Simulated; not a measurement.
# K: energies, forces and stress near the listed structure, part 2 of 2

How do energy, forces, pressure and gap of K change under random distortions, further strains and shifts, swapped elements, distortions that keep the symmetry, other functionals? Each case is one self-consistent run.

DFT PBEsol, scalar-relativistic, plane waves, PAW. The steps go on from the part before.

## Step 7: A random distortion, cell strained

Against the listed cell: strain xx, yy, zz, yz, xz, xy = +2.7, +2.5, +2.6, +0.1, -0.3, -0.5 %.

input.yaml

```yaml
crystal:
  lattice:
    - [10.3508477764, -0.050398028, -0.0276181193]
    - [-0.050398028, 10.3310917495, 0.0139098557]
    - [-0.0118493994, 0.0059679457, 4.4373406085]
  atoms:
    - { symbol: K, position: [0.0, 0.0, 0.0] }
basis:
  ecutwfc: 420
kpoints:
  mp_grid: { grid: [4, 4, 8] }
hamiltonian:
  xc: pbesol
scf:
  occupations: { method: gaussian, width: 0.1 }
output:
  forces: true
  stress: true
  eigenvalues: true
  populations: true
```

The run is started by

```
> dft run input.yaml --threads 1 --pin off --max-ram 1331MiB --backend cpu --events-out ev --progress --plain --runs-dir out
```

The program printed (excerpt; [...] marks lines left out):

```text
Warning: RAYON_NUM_THREADS=1 ignored (pool sized by the plan → 1); use --threads N
[...]
Pseudopotentials: kind: paw
Pseudopotential: K, paw, valence charge 9, recommended cutoff 420 eV (normal), K.paw
Functional definition: PBEsol
[...]
Crystal: 1 atoms, lattice volume = 474.494 Å³
Basis set: ecut = 420 eV, 9325 PW (Γ), exchange–correlation on 144×144×60 points (8 copies of the dense FFT grid, shifted against one another)
Bands: 9, of which v1, the nominal top of the filled ones, is band 5 counted from 1 (4 counted from 0)
Symmetry: 2 space group operations
Space group: P-1 (ITA 2), of the structure as read, at distance tolerance 7.8e-5 Å
k-points: 68 of 128
[...]
SCF iter   1: F=—  HF=-1515.468422 eV  |F-HF|=—  |Δ(HF+E_count)|=         —  Δρ=5.31e-4  dr2=1.86e-3  ethr=1.77e-3  ⟨swp⟩=6.6  Hψ=5192  notcnv=0
[...]
SCF iter   7: F=-1515.469856 eV  HF=-1515.469856 eV  |F-HF|=5.92e-9  |Δ(HF+E_count)|=   7.20e-8  Δρ=6.14e-7  dr2=5.15e-9  ethr=1.11e-9  ⟨swp⟩=7.9  Hψ=3517  notcnv=0
[...]
SCF converged after 7 iterations
Free energy (F): -1515.469856 eV
[...]
E sigma→0 (E₀):  -1515.462961 eV
Entropy (-TS):   -0.013790 eV (-13.790 meV/atom)
Fermi energy:    -1.725192 eV
[...]
--- Forces (eV/Å), atoms counted from 1 ---
  atom   1  K      0.00000000     0.00000000     0.00000000
[...]
--- Stress (GPa, compression-positive) ---
       -0.002715       0.000025       0.000230
        0.000025      -0.002776      -0.000116
        0.000230      -0.000116      -0.089339
  P = ⅓ Tr σ = -0.0316 GPa (-0.316 kbar)
--- Band table (eV; the first three rows and the last of 68) ---
  k-point 0: bands = ["-34.2281", "-17.7803", "-17.7803", "-17.7062", "-2.3103", "-0.3365", "-0.3330", "0.2026", "0.4477"]
[...]
--- Löwdin populations: 1 site ---
  site symbol       q [e]
     0      K      8.9772
  spilling = 0.002533 (of n_electrons = 9.000000)
```

Run time: 17 s. Hardware: 1 thread of an x86-64 CPU, shared host; peak memory 0.71 GiB.

Per atom:

| atom | Löwdin electrons |
| --- | --- |
| K1 | 8.98 |

## Step 8: Functional and cell changed: r2SCAN

The change: strain xx, yy, zz, yz, xz, xy = +1.0, +1.0, +1.0, +0.0, +0.0, +0.0 %.

input.yaml

```yaml
crystal:
  lattice:
    - [10.1811072183, 0.0, 0.0]
    - [0.0, 10.1811072183, 0.0]
    - [0.0, 0.0, 4.3681470352]
  atoms:
    - { symbol: K, position: [0.0, 0.0, 0.0] }
basis:
  ecutwfc: 500
kpoints:
  mp_grid: { grid: [4, 4, 10] }
hamiltonian:
  xc: r2scan
scf:
  occupations: { method: gaussian, width: 0.1 }
output:
  forces: true
  stress: true
  eigenvalues: true
```

The run is started by

```
> dft run input.yaml --threads 1 --pin off --max-ram 1331MiB --backend cpu --events-out ev --progress --plain --runs-dir out
```

The program printed (excerpt; [...] marks lines left out):

```text
Warning: RAYON_NUM_THREADS=1 ignored (pool sized by the plan → 1); use --threads N
[...]
[... 1 set-up line as earlier in the session ...]
Pseudopotential: K, paw, valence charge 9, recommended cutoff 500 eV (meta_gga), K.paw
Functional definition: r2SCAN
[...]
Crystal: 1 atoms, lattice volume = 452.780 Å³
Basis set: ecut = 500 eV, 11483 PW (Γ), exchange–correlation on 300×300×128 points (64 copies of the dense FFT grid, shifted against one another)
Bands: 9, of which v1, the nominal top of the filled ones, is band 5 counted from 1 (4 counted from 0)
[... 1 set-up line as earlier in the session ...]
Space group: P4/mmm (ITA 123), of the structure as read, at distance tolerance 7.7e-5 Å
k-points: 36 of 160
[...]
SCF iter   1: F=—  HF=-1541.919242 eV  |F-HF|=—  |Δ(HF+E_count)|=         —  Δρ=9.67e-4  dr2=4.39e-3  dr2_τ=2.46e-4  ethr=1.77e-3  ⟨swp⟩=6.9  Hψ=2812  notcnv=0
[...]
SCF iter   6: F=-1541.925736 eV  HF=-1541.925736 eV  |F-HF|=2.74e-8  |Δ(HF+E_count)|=   1.34e-6  Δρ=6.95e-7  dr2=7.38e-9  dr2_τ=1.11e-10  ethr=1.11e-9  ⟨swp⟩=10.0  Hψ=2308  notcnv=0
[...]
SCF converged after 6 iterations
Free energy (F): -1541.925736 eV
[...]
E sigma→0 (E₀):  -1541.925685 eV
Entropy (-TS):   -0.000102 eV (-0.102 meV/atom)
Fermi energy:    -1.638782 eV
[...]
--- Forces (eV/Å), atoms counted from 1 ---
  atom   1  K      0.00000000    -0.00000000     0.00000000
[...]
--- Stress (GPa, compression-positive) ---
       -0.003189       0.000000       0.000000
        0.000000      -0.003189       0.000000
        0.000000       0.000000      -0.029966
  P = ⅓ Tr σ = -0.0121 GPa (-0.121 kbar)
--- Band table (eV; the first three rows and the last of 36) ---
  k-point 0: bands = ["-35.7710", "-18.4837", "-18.4837", "-18.3998", "-2.3190", "-0.2600", "-0.2600", "0.5011", "0.7220"]
[...]
```

Run time: 20 s. Hardware: 1 thread of an x86-64 CPU, shared host; peak memory 1.2 GiB.

## Step 9: One element swapped, cell strained: K → Na, first probe

Against the listed cell: Na takes all sites of K, and lengths are scaled by 0.891 as a first guess of the size; strain xx, yy, zz, yz, xz, xy = +4.8, +4.8, -1.2, +0.0, +0.0, +0.0 %.

input.yaml

```yaml
crystal:
  lattice:
    - [9.4113565383, 0.0, 0.0]
    - [0.0, 9.4113565383, 0.0]
    - [0.0, 0.0, 3.8067900991]
  atoms:
    - { symbol: Na, position: [0.0, 0.0, 0.0] }
basis:
  ecutwfc: 420
kpoints:
  mp_grid: { grid: [2, 2, 6] }
hamiltonian:
  xc: pbesol
scf:
  occupations: { method: gaussian, width: 0.1 }
output:
  forces: true
  stress: true
  eigenvalues: true
```

The run is started by

```
> dft run input.yaml --threads 1 --pin off --max-ram 1331MiB --backend cpu --events-out ev --progress --plain --runs-dir out
```

The program printed (excerpt; [...] marks lines left out):

```text
[...]
SCF converged after 6 iterations
Free energy (F): -1475.179373 eV
[...]
E sigma→0 (E₀):  -1475.179373 eV
Fermi energy:    -2.293349 eV
[...]
--- Forces (eV/Å), atoms counted from 1 ---
  atom   1  Na    -0.00000000    -0.00000000     0.00000000
[...]
--- Stress (GPa, compression-positive) ---
       -0.000986       0.000000       0.000000
        0.000000      -0.000986       0.000000
        0.000000       0.000000      -0.351508
  P = ⅓ Tr σ = -0.1178 GPa (-1.178 kbar)
--- Band table (eV; the first three rows and the last of 12) ---
  k-point 0: bands = ["-55.7003", "-27.7885", "-27.7885", "-27.7576", "-3.0468", "-0.5493", "-0.5493", "0.2104", "0.7667"]
[...]
```

Run time: 2.1 s. Hardware: 1 thread of an x86-64 CPU, shared host; peak memory 0.45 GiB.

## Step 10: Substitution of an element, cell strained: K → Na

input.yaml: that of step 9 with these lines changed.

```diff
@@ -10,3 +10,3 @@
 kpoints:
-  mp_grid: { grid: [2, 2, 6] }
+  mp_grid: { grid: [4, 4, 8] }
 hamiltonian:
@@ -14,3 +14,3 @@
 scf:
-  occupations: { method: gaussian, width: 0.1 }
+  occupations: { method: gaussian, width: 0.02 }
 output:
```

The run is started by

```
> dft run input.yaml --threads 1 --pin off --max-ram 1331MiB --backend cpu --events-out ev --progress --plain --runs-dir out
```

The program printed (excerpt; [...] marks lines left out):

```text
Warning: RAYON_NUM_THREADS=1 ignored (pool sized by the plan → 1); use --threads N
[...]
[... 1 set-up line as earlier in the session ...]
Pseudopotential: Na, paw, valence charge 9, recommended cutoff 420 eV (normal), Na.paw
[... 1 set-up line as earlier in the session ...]
[...]
Crystal: 1 atoms, lattice volume = 337.181 Å³
Basis set: ecut = 420 eV, 6597 PW (Γ), exchange–correlation on 128×128×54 points (8 copies of the dense FFT grid, shifted against one another)
Bands: 9, of which v1, the nominal top of the filled ones, is band 5 counted from 1 (4 counted from 0)
[... 1 set-up line as earlier in the session ...]
Space group: P4/mmm (ITA 123), of the structure as read, at distance tolerance 7.0e-5 Å
k-points: 30 of 128
[...]
SCF iter   1: F=—  HF=-1475.130925 eV  |F-HF|=—  |Δ(HF+E_count)|=         —  Δρ=6.09e-4  dr2=1.66e-3  ethr=1.77e-3  ⟨swp⟩=5.9  Hψ=1953  notcnv=0
[...]
SCF iter   7: F=-1475.131775 eV  HF=-1475.131775 eV  |F-HF|=1.03e-9  |Δ(HF+E_count)|=   1.24e-8  Δρ=2.98e-7  dr2=6.36e-10  ethr=1.11e-9  ⟨swp⟩=6.9  Hψ=1307  notcnv=0
[...]
SCF converged after 7 iterations
Free energy (F): -1475.131775 eV
[...]
E sigma→0 (E₀):  -1475.130717 eV
Entropy (-TS):   -0.002115 eV (-2.115 meV/atom)
Fermi energy:    -2.367842 eV
[...]
--- Forces (eV/Å), atoms counted from 1 ---
  atom   1  Na     0.00000000     0.00000000     0.00000000
[...]
--- Stress (GPa, compression-positive) ---
       -0.005100       0.000000       0.000000
        0.000000      -0.005100       0.000000
        0.000000       0.000000      -0.302645
  P = ⅓ Tr σ = -0.1043 GPa (-1.043 kbar)
--- Band table (eV; the first three rows and the last of 30) ---
  k-point 0: bands = ["-55.7079", "-27.7960", "-27.7960", "-27.7646", "-3.0510", "-0.5527", "-0.5527", "0.2069", "0.7623"]
[...]
```

Wall time 3.8 s (1 thread of an x86-64 CPU, shared host); peak memory 0.51 GiB.

## Step 11: Summary of results

The summary covers parts 1 to 2.

| step | case | energy (meV/atom) | pressure (GPa) | largest force (eV/Å) | gap on the mesh (eV) |
| --- | --- | --- | --- | --- | --- |
| 2 | random moves and strain, cell strained | +0.0 | 0.0 | 0.00 | 0.00 |
| 3 | a change within the space group | -26.4* | 0.0 | 0.00 | 0.00 |
| 4 | a change within a subgroup | +11.1 | 0.0 | 0.00 | 0.00 |
| 6 | substitution of an element, cell strained: K → Li | n/a | -0.1 | 0.00 | 0.00 |
| 7 | a random distortion, cell strained | +6.4 | 0.0 | 0.00 | 0.00 |
| 8 | functional and cell changed: r2SCAN | n/a | 0.0 | 0.00 | 0.00 |
| 10 | substitution of an element, cell strained: K → Na | n/a | -0.1 | 0.00 | 0.00 |

Energies are counted from step 2, with the smearing taken to zero; a star marks another k mesh, which can shift energies by itself, so starred rows don't rank against the others. Other atoms or functionals have another zero of energy (n/a). A gap of 0.00 means none on the mesh at this level.

**Reading.** With one atom in the cell, moving it shifts the whole crystal, so no force arises from that. The distorted cells of the listed formula and level show no gap on the mesh.
